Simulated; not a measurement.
# InP: response to strain

InP is deformed so: equal xx and yy strain of +3 %. What stress and forces result, by LAPW, PAW and all-electron datasets made for the crystal?

Computed with an electronic-structure code (DFT PBE, scalar-relativistic, unless a step's input says otherwise).

**1. The starting structure**

It takes space group Fm-3m (No. 225, cubic). Conventional cell: a = 5.710 Å, b = 5.710 Å, c = 5.710 Å, α = 90.00°, β = 90.00°, γ = 90.00°. P (site symmetry m-3m) has 6 In at 2.85 to 2.86 Å as nearest neighbours.

Structure file:

```
In P
1.0
     0.00000    2.85500    2.85500
     2.85500    0.00000    2.85500
     2.85500    2.85500    0.00000
In P
1 1
Direct
  0.00000 0.00000 0.00000
  0.50000 0.50000 0.50000
```

Atoms are numbered in the order of the input: In1, P2.

**2. After the deformation**

Space group Fm-3m before, I4/mmm after.

**3. LAPW, all electrons**

input.yaml reads:

```yaml
crystal:
  lattice:
    - [0.0, 2.94065, 2.855]
    - [2.94065, 0.0, 2.855]
    - [2.94065, 2.94065, 0.0]
  atoms:
    - { symbol: In, position: [0.0, 0.0, 0.0] }
    - { symbol: P, position: [0.5, 0.5, 0.5] }
kpoints:
  mp_grid: { grid: [11, 11, 11] }
  band_path:
    path:
      - [0.0, 0.0, 0.0]
      - [0.0, 0.5, 0.5]
      - [0.25, 0.75, 0.5]
      - [0.0, 0.5, 0.0]
      - [0.0, 0.0, 0.0]
      - [0.5, 0.5, 0.0]
      - [0.3826125, 0.6173875, 0.0]
      - [-0.3826125, 0.3826125, 0.0]
      - [0.0, 0.0, 0.0]
    npoints: 5
scf:
  occupations: { method: fermi_dirac, width: 0.03 }
hamiltonian:
  xc: pbe
  pseudopotentials: { kind: all_electron, lapw: { basis_error: 0.00025 } }
output:
  forces: true
  stress: true
  eigenvalues: true
```

Run with:

```sh
$ dft run input.yaml --threads 1 --pin off --max-ram 3072MiB --backend cpu --events-out ev --progress --plain --runs-dir out
```

Standard output:

```text
LAPW: plane waves up to 7.483 Å⁻¹, error target 2.5e-4 eV per atom; small_component_spin mean_spin; P in spheres of 1.245 Å, 13 of its electrons in bands, Dirac shells []; In in spheres of 1.610 Å, 21 of its electrons in bands, Dirac shells []
Engine: dft
Pseudopotentials: kind: all_electron
Pseudopotential: In, LAPW, valence charge 21, Koelling and Harmon's equation, gaussian nucleus
Pseudopotential: P, LAPW, valence charge 13, Koelling and Harmon's equation, gaussian nucleus
Functional definition: PBE
  parameter kappa = 0.804
  parameter beta = 0.06672455060314922
  exchange = pbe_x(kappa = kappa, mu = beta*pi^2/3)
  correlation = pbe_c(beta = beta)
Crystal: 2 atoms, lattice volume = 49.377 Å³
Basis set: ecut = 213.3540029127137 eV, 339 PW (Γ), exchange–correlation at level 2
Bands: 21, of which v1, the nominal top of the filled ones, is band 17 counted from 1 (16 counted from 0)
Symmetry: 16 space group operations
Space group: I4/mmm (ITA 139), of the structure as read, at distance tolerance 3.7e-5 Å
k-points: 126 of 1331
Non-local potential: In, projectors of the file, none
Non-local potential: P, projectors of the file, none
Initial density: superposition of atomic densities (chi_scale 0.1, normalization cell, long waves kept (reshape's long-wave potential 0.00 eV rms))
Initial wavefunctions: plane waves of lowest kinetic energy (no species holds an atomic orbital)
Functional: x = pbe(κ = 0.804, μ = 0.2195149727645171), c = pbe(β = 0.06672455060314922)
iter 1 solved again at ethr=2.25e-3 eV; its pass at ethr=1.00e-1 eV (dr2=7.64e-1 eV) is discarded
SCF iter   1: F=—  HF=-169355.033479 eV  |F-HF|=—  |Δ(HF+E_count)|=         —  Δρ=2.67e-2  dr2=7.64e-1  ethr=2.25e-3  ⟨swp⟩=2.0  Hψ=17498  notcnv=0
preconditioner: auto → Kerker (q_TF=auto, 2.564 Å⁻¹)  [metal: Δε(μ)=0.031 eV  Ē_g=13.517 eV  σ=0.030 eV  W_gap=0.25  n_scr=14 (ndim 8)  ℏωp=22.4 eV  f_vac=0.000  D(μ)=1.16/eV (n_scr^D=8)]
SCF iter   2: F=—  HF=-169354.771432 eV  |F-HF|=—  |Δ(HF+E_count)|=   2.62e-1  Δρ=1.21e-2  dr2=1.48e-1  ethr=2.25e-3  ⟨swp⟩=2.0  Hψ=8189  notcnv=0
SCF iter   3: F=—  HF=-169354.751489 eV  |F-HF|=—  |Δ(HF+E_count)|=   1.99e-2  Δρ=7.20e-3  dr2=5.34e-2  ethr=4.34e-4  ⟨swp⟩=2.0  Hψ=8196  notcnv=0
iter 4 solved again at ethr=1.28e-5 eV; its pass at ethr=1.57e-4 eV (dr2=4.35e-3 eV) is discarded
SCF iter   4: F=—  HF=-169354.750791 eV  |F-HF|=—  |Δ(HF+E_count)|=         —  Δρ=2.21e-3  dr2=4.34e-3  ethr=1.28e-5  ⟨swp⟩=2.0  Hψ=13652  notcnv=0
the basis was enlarged: its passes take 142.0 KiB over the memory plan, 1 of 1 planned eigensolver slots
SCF iter   5: F=—  HF=-169354.751177 eV  |F-HF|=—  |Δ(HF+E_count)|=   3.86e-4  Δρ=5.76e-4  dr2=1.92e-4  ethr=1.28e-5  ⟨swp⟩=2.0  Hψ=7916  notcnv=0
SCF iter   6: F=—  HF=-169354.751301 eV  |F-HF|=—  |Δ(HF+E_count)|=   1.24e-4  Δρ=2.40e-4  dr2=3.20e-5  ethr=5.64e-7  ⟨swp⟩=3.0  Hψ=8021  notcnv=0
SCF iter   7: F=—  HF=-169354.751323 eV  |F-HF|=—  |Δ(HF+E_count)|=   2.25e-5  Δρ=6.32e-5  dr2=2.15e-6  ethr=9.40e-8  ⟨swp⟩=3.0  Hψ=8129  notcnv=0
SCF iter   8: F=-169354.751326 eV  HF=-169354.751326 eV  |F-HF|=6.52e-9  |Δ(HF+E_count)|=   2.40e-6  Δρ=1.16e-5  dr2=9.55e-8  ethr=6.32e-9  ⟨swp⟩=3.0  Hψ=8237  notcnv=0
SCF 1 converged in 8 iterations: F = -169354.751326 eV  dr2 = 9.55e-8
NSCF: frozen V_eff on 41 k-points
SCF converged after 8 iterations
Free energy (F): -169354.751326 eV
Harris-Foulkes:  -169354.751326 eV  (|F-HF|=6.52e-9)
Internal energy: -169354.748054 eV  (E = F + TS)
E sigma→0 (E₀):  -169354.749690 eV
Entropy (-TS):   -0.003272 eV (-1.636 meV/atom)
Fermi energy:    9.294269 eV
--- Per-component energies (eV) ---
  E_band       = -1574.917032
  E_kinetic    = 177321.416442
  E_xc         = -4982.423995
  E_electrostatic = -341693.740501  (all electrons and nuclei)
  E_smearing   = -0.003272  (= −TS)
  E_closure    = 0.000000  (closes the sum)
  E_atoms      = -169347.050426  (free atoms, spherical and without spin; not in F)
  Σ components = -169354.751326   (vs F -169354.751326, Δ=0.00e0)
  Basis errors (estimates in eV, not in F): energy 9.8e-5 per atom: plane waves 8.8e-5 (4.9e-5 summed), levels above the bands 3.5e-98, relativity 2.0e-9, radial functions 9.4e-6, core shells 1.5e-9; eigenvalues (radial functions only) 5.6e-7; not estimated: angular momenta, meshes, grids; target (lapw.basis_error) 2.5e-4; muffin-tin radii P 1.245 Å, In 1.610 Å
--- Forces (eV/Å), atoms counted from 1 ---
  atom   1  In     0.00000000     0.00000000    -0.00000000
  atom   2  P     -0.00000000    -0.00000000     0.00000000
  max |Σ_I F_I| component: 1.13e-29 eV/Å
--- Stress (GPa, compression-positive) ---
       -8.094861      -0.000000      -0.000000
       -0.000000      -8.094861       0.000000
       -0.000000       0.000000      -6.404763
  P = ⅓ Tr σ = -7.5315 GPa (-75.315 kbar)
--- Band table (eV; the first three rows and the last of 126) ---
  k-point 0: bands = ["-158.5916", "-109.0849", "-109.0803", "-109.0803", "-105.7023", "-64.1873", "-64.1873", "-64.1794", "-4.7633", "-4.7603", "-4.7519", "-4.7519", "-4.7451", "-1.6775", "8.7521", "8.9578", "9.2178", "9.2178", "16.3044", "16.3044", "16.5055"]
  k-point 1: bands = ["-158.5916", "-109.0849", "-109.0803", "-109.0803", "-105.7023", "-64.1874", "-64.1873", "-64.1794", "-4.7656", "-4.7621", "-4.7507", "-4.7484", "-4.7432", "-1.5927", "7.6755", "9.0720", "9.2201", "10.0893", "15.5432", "15.7396", "16.1351"]
  k-point 2: bands = ["-158.5916", "-109.0849", "-109.0803", "-109.0803", "-105.7023", "-64.1874", "-64.1874", "-64.1794", "-4.7729", "-4.7689", "-4.7495", "-4.7373", "-4.7352", "-1.3444", "6.4184", "9.1372", "9.2338", "10.9799", "14.5605", "14.6836", "15.1847"]
  k-point 125: bands = ["-158.5916", "-109.0849", "-109.0803", "-109.0803", "-105.7023", "-64.1874", "-64.1874", "-64.1796", "-4.9368", "-4.7746", "-4.7315", "-4.6840", "-4.6824", "0.7591", "5.2979", "5.9948", "7.4529", "7.9123", "13.5803", "17.3542", "17.6540"]
```

It took 14 s on 1 thread of Intel Xeon 6975P-C (Granite Rapids), shared host; peak memory 0.53 GiB.

Result: pressure -7.53 GPa; no gap.

**4. PAW on the default files**

input.yaml reads:

```yaml
crystal:
  lattice:
    - [0.0, 2.94065, 2.855]
    - [2.94065, 0.0, 2.855]
    - [2.94065, 2.94065, 0.0]
  atoms:
    - { symbol: In, position: [0.0, 0.0, 0.0] }
    - { symbol: P, position: [0.5, 0.5, 0.5] }
kpoints:
  mp_grid: { grid: [11, 11, 11] }
scf:
  occupations: { method: fermi_dirac, width: 0.03 }
hamiltonian:
  xc: pbe
  pseudopotentials: { kind: paw }
output:
  forces: true
  stress: true
  eigenvalues: true
  efg: { contact_densities: true }
  write_density: true
  write_potential: true
  elf: true
  volumetric_format: npy
```

Run with:

```sh
$ dft run input.yaml --threads 1 --pin off --max-ram 3072MiB --backend cpu --events-out ev --progress --plain --runs-dir out
```

Standard output:

```text
In: output.efg is read without spin–orbit coupling, which moves field gradients at and beside such atoms by some per cent and up to a factor of two; PAW files take it under magnetization.noncollinear and magnetization.spin_orbit
[... 1 set-up line as earlier in the session ...]
Pseudopotentials: kind: paw
Pseudopotential: In, paw, valence charge 13, recommended cutoff 420 eV (normal)
Pseudopotential: P, paw, valence charge 5, recommended cutoff 420 eV (normal)
[... 5 set-up lines as earlier in the session ...]
Crystal: 2 atoms, lattice volume = 49.377 Å³
Basis set: ecut = 420 eV, 941 PW (Γ), exchange–correlation on 60×60×60 points (8 copies of the dense FFT grid, shifted against one another)
Bands: 13, of which v1, the nominal top of the filled ones, is band 9 counted from 1 (8 counted from 0)
[... 2 set-up lines as earlier in the session ...]
k-points: 126 of 1331
Non-local potential: In, projectors of the file, l = 0: 2, l = 1: 2, l = 2: 2, l = 3: 2
Non-local potential: P, projectors of the file, l = 0: 2, l = 1: 2, l = 2: 2
PAW form: soft (Blöchl's): semilocal exchange-correlation on the pseudo side does not see the compensation charge
PAW one-centre angular grid: In, 590 points (default); XC on 64 Gauss nodes
PAW one-centre angular grid: P, 110 points (default); XC on 64 Gauss nodes
Initial density: superposition of atomic densities (neutral atoms: chi_scale 0, normalization atom), corrected by the library's trained network
Initial wavefunctions: pseudopotential atomic-orbital guess
[... 1 set-up line as earlier in the session ...]
SCF iter   1: F=—  HF=-6353.329709 eV  |F-HF|=—  |Δ(HF+E_count)|=         —  Δρ=2.54e-3  dr2=7.34e-3  ethr=1.77e-3  ⟨swp⟩=6.2  Hψ=10416  notcnv=0
preconditioner: auto → Kerker (q_TF=auto, 2.306 Å⁻¹)  [metal: Δε(μ)=0.024 eV  Ē_g=14.139 eV  σ=0.030 eV  W_gap=0.20  n_scr=14 (ndim 8)  ℏωp=22.4 eV  f_vac=0.000  D(μ)=1.15/eV (n_scr^D=8)]
SCF iter   2: F=—  HF=-6353.326646 eV  |F-HF|=—  |Δ(HF+E_count)|=   3.06e-3  Δρ=1.51e-3  dr2=2.29e-3  ethr=4.08e-5  ⟨swp⟩=2.7  Hψ=3846  notcnv=0
SCF iter   3: F=—  HF=-6353.326126 eV  |F-HF|=—  |Δ(HF+E_count)|=   5.20e-4  Δρ=5.87e-4  dr2=1.04e-4  ethr=1.27e-5  ⟨swp⟩=2.4  Hψ=2368  notcnv=0
SCF iter   4: F=—  HF=-6353.326112 eV  |F-HF|=—  |Δ(HF+E_count)|=   1.47e-5  Δρ=2.49e-4  dr2=2.00e-5  ethr=5.79e-7  ⟨swp⟩=2.0  Hψ=2495  notcnv=0
SCF iter   5: F=—  HF=-6353.326122 eV  |F-HF|=—  |Δ(HF+E_count)|=   1.07e-5  Δρ=9.62e-5  dr2=4.04e-6  ethr=1.11e-7  ⟨swp⟩=2.0  Hψ=2767  notcnv=0
SCF iter   6: F=—  HF=-6353.326122 eV  |F-HF|=—  |Δ(HF+E_count)|=   3.79e-7  Δρ=1.70e-5  dr2=1.93e-7  ethr=2.24e-8  ⟨swp⟩=2.2  Hψ=2727  notcnv=0
SCF iter   7: F=-6353.326122 eV  HF=-6353.326122 eV  |F-HF|=1.79e-9  |Δ(HF+E_count)|=   1.12e-7  Δρ=4.24e-6  dr2=6.77e-9  ethr=5.56e-10  ⟨swp⟩=10.7  Hψ=12031  notcnv=0
SCF 1 converged in 7 iterations: F = -6353.326122 eV  dr2 = 6.77e-9
SCF converged after 7 iterations
Free energy (F): -6353.326122 eV
Harris-Foulkes:  -6353.326122 eV  (|F-HF|=1.79e-9)
Internal energy: -6353.322849 eV  (E = F + TS)
E sigma→0 (E₀):  -6353.324486 eV
Entropy (-TS):   -0.003273 eV (-1.636 meV/atom)
Fermi energy:    7.151366 eV
--- Per-component energies (eV) ---
  E_band       = -45.280840
  E_kinetic    = 307.421620
  E_local      = -1291.370539  (includes V_loc(G=0)·N_el)
  E_nonlocal   = 400.965433
  E_hartree    = 502.611984
  E_xc         = -274.189322
  E_vxc        = -156.640499  (∫ρ·V_xc dr)
  E_paw        = -4724.240338  (= ΣΔE_a)
  E_vpaw       = -310.880765  (= ΣTr[D̂ρ^β])
  E_aug_tail   = 0.000029  (compensation charges beyond the density's cutoff)
  E_ewald      = -1274.521717
  E_smearing   = -0.003273  (= −TS)
  E_closure    = -0.000000  (closes the sum)
  Σ components = -6353.326122   (vs F -6353.326122, Δ=0.00e0)
--- Forces (eV/Å), atoms counted from 1 ---
  atom   1  In     0.00000000     0.00000000     0.00000000
  atom   2  P     -0.00000000    -0.00000000    -0.00000000
  max |Σ_I F_I| component: 7.05e-30 eV/Å
--- Stress (GPa, compression-positive) ---
       -8.100710       0.000000      -0.000000
        0.000000      -8.100710      -0.000000
       -0.000000      -0.000000      -6.414072
  P = ⅓ Tr σ = -7.5385 GPa (-75.385 kbar)
--- PAW observables at the nuclei: V_zz in 10²¹ V/m², potentials from the cell's mean, atoms counted from 1 ---
  atom   1  In V_zz =    -2.530038   η = 0.0000   by run symmetry: allowed
            electrostatic potential = -7936.539539 V   contact ρ = 1133025.784961 e/Å³
  atom   2  P  V_zz =    +0.346345   η = 0.0000   by run symmetry: allowed
            electrostatic potential = -1495.004114 V   contact ρ = 16027.147150 e/Å³
--- Band table (eV; the first three rows and the last of 126) ---
  k-point 0: bands = ["-6.9035", "-6.9015", "-6.8924", "-6.8924", "-6.8863", "-3.8204", "6.6098", "6.8149", "7.0749", "7.0749", "14.1612", "14.1612", "14.3623"]
  k-point 1: bands = ["-6.9057", "-6.9033", "-6.8912", "-6.8889", "-6.8844", "-3.7355", "5.5329", "6.9292", "7.0773", "7.9467", "13.3997", "13.5957", "13.9916"]
  k-point 2: bands = ["-6.9131", "-6.9100", "-6.8901", "-6.8778", "-6.8762", "-3.4873", "4.2756", "6.9943", "7.0910", "8.8372", "12.4171", "12.5399", "13.0413"]
  k-point 125: bands = ["-7.0771", "-6.9159", "-6.8727", "-6.8245", "-6.8228", "-1.3836", "3.1547", "3.8515", "5.3097", "5.7691", "11.4375", "15.2104", "15.5101"]
```

Wall time 3.9 s (1 thread of Intel Xeon 6975P-C (Granite Rapids), shared host); peak memory 0.45 GiB.

This run gives: pressure -7.54 GPa; no gap; Vzz In1 -2.53 (η = 0.00), P2 0.35 (η = 0.00) (10²¹ V/m²).

The fields are shown in the conventional cell of this run's space group, carried over from its grid by interpolation.

Density in a lattice plane of the grid's cell (edges 4.16 and 5.71 Å, at 0.000 of the third edge), which holds In and P.

Values in e/Å³, 12 rows by 8 columns:
```
 5.53  2.11  0.28  0.08  0.05  0.08  0.28  2.11
 0.61  0.35  0.12  0.05  0.03  0.05  0.12  0.35
 0.27  0.19  0.09  0.04  0.03  0.04  0.09  0.19
 0.51  0.36  0.15  0.05  0.03  0.05  0.15  0.36
 0.51  0.64  0.29  0.09  0.05  0.09  0.29  0.64
 0.03  0.57  0.39  0.11  0.06  0.11  0.39  0.57
 0.51  0.64  0.29  0.09  0.05  0.09  0.29  0.64
 0.51  0.36  0.15  0.05  0.03  0.05  0.15  0.36
 0.27  0.19  0.09  0.04  0.03  0.04  0.09  0.19
 0.61  0.35  0.12  0.05  0.03  0.05  0.12  0.35
 5.53  2.11  0.28  0.08  0.05  0.08  0.28  2.11
13.05  4.68  0.43  0.09  0.06  0.09  0.43  4.68
```
Columns run along the first of these edges and rows up along the second, over one cell in 8 and 12 even steps from the bottom left corner. Atoms in the plane (fractional): In at (0.00, 0.00), P at (0.00, 0.50).

ELF in the same plane.

Ten even steps from ' ' (0.00) to '@' (0.84):
```
    ..::::::::....  ....::::::::..  
....::--::::::..      ..::::::--::..
::::::::::::..          ..::::::::::
::::::::::....          ....::::::::
++++====--..              ..--====++
@@%%%%##++--..          ..--++##%%%%
@@@@@@%%##++--..      ..--++##%%@@@@
##%%@@@@@@##==::..  ..::==##@@@@@@%%
  ..++@@@@%%**--..  ..--**%%@@@@++..
    --%%@@%%**--......--**%%@@%%--  
  ..++@@@@%%**--..  ..--**%%@@@@++..
##%%@@@@@@##==::..  ..::==##@@@@@@%%
@@@@@@%%##++--..      ..--++##%%@@@@
@@%%%%##++--..          ..--++##%%%%
++++====--..              ..--====++
::::::::::....          ....::::::::
::::::::::::..          ..::::::::::
....::--::::::..      ..::::::--::..
    ..::::::::....  ....::::::::..  
      ::--::::..........::::--::    
```
Columns run along the first of these edges and rows up along the second, over one cell in 18 and 20 even steps from the bottom left corner. Atoms in the plane (fractional): In at (0.00, 0.00), P at (0.00, 0.50).

Both are smooth fields of the valence electrons: close to the nuclei they are not physical.

Outside the cores ELF peaks at 0.85 in the shell around P, 0.8 Å from P.

(Part 1 of 2 ends here.)
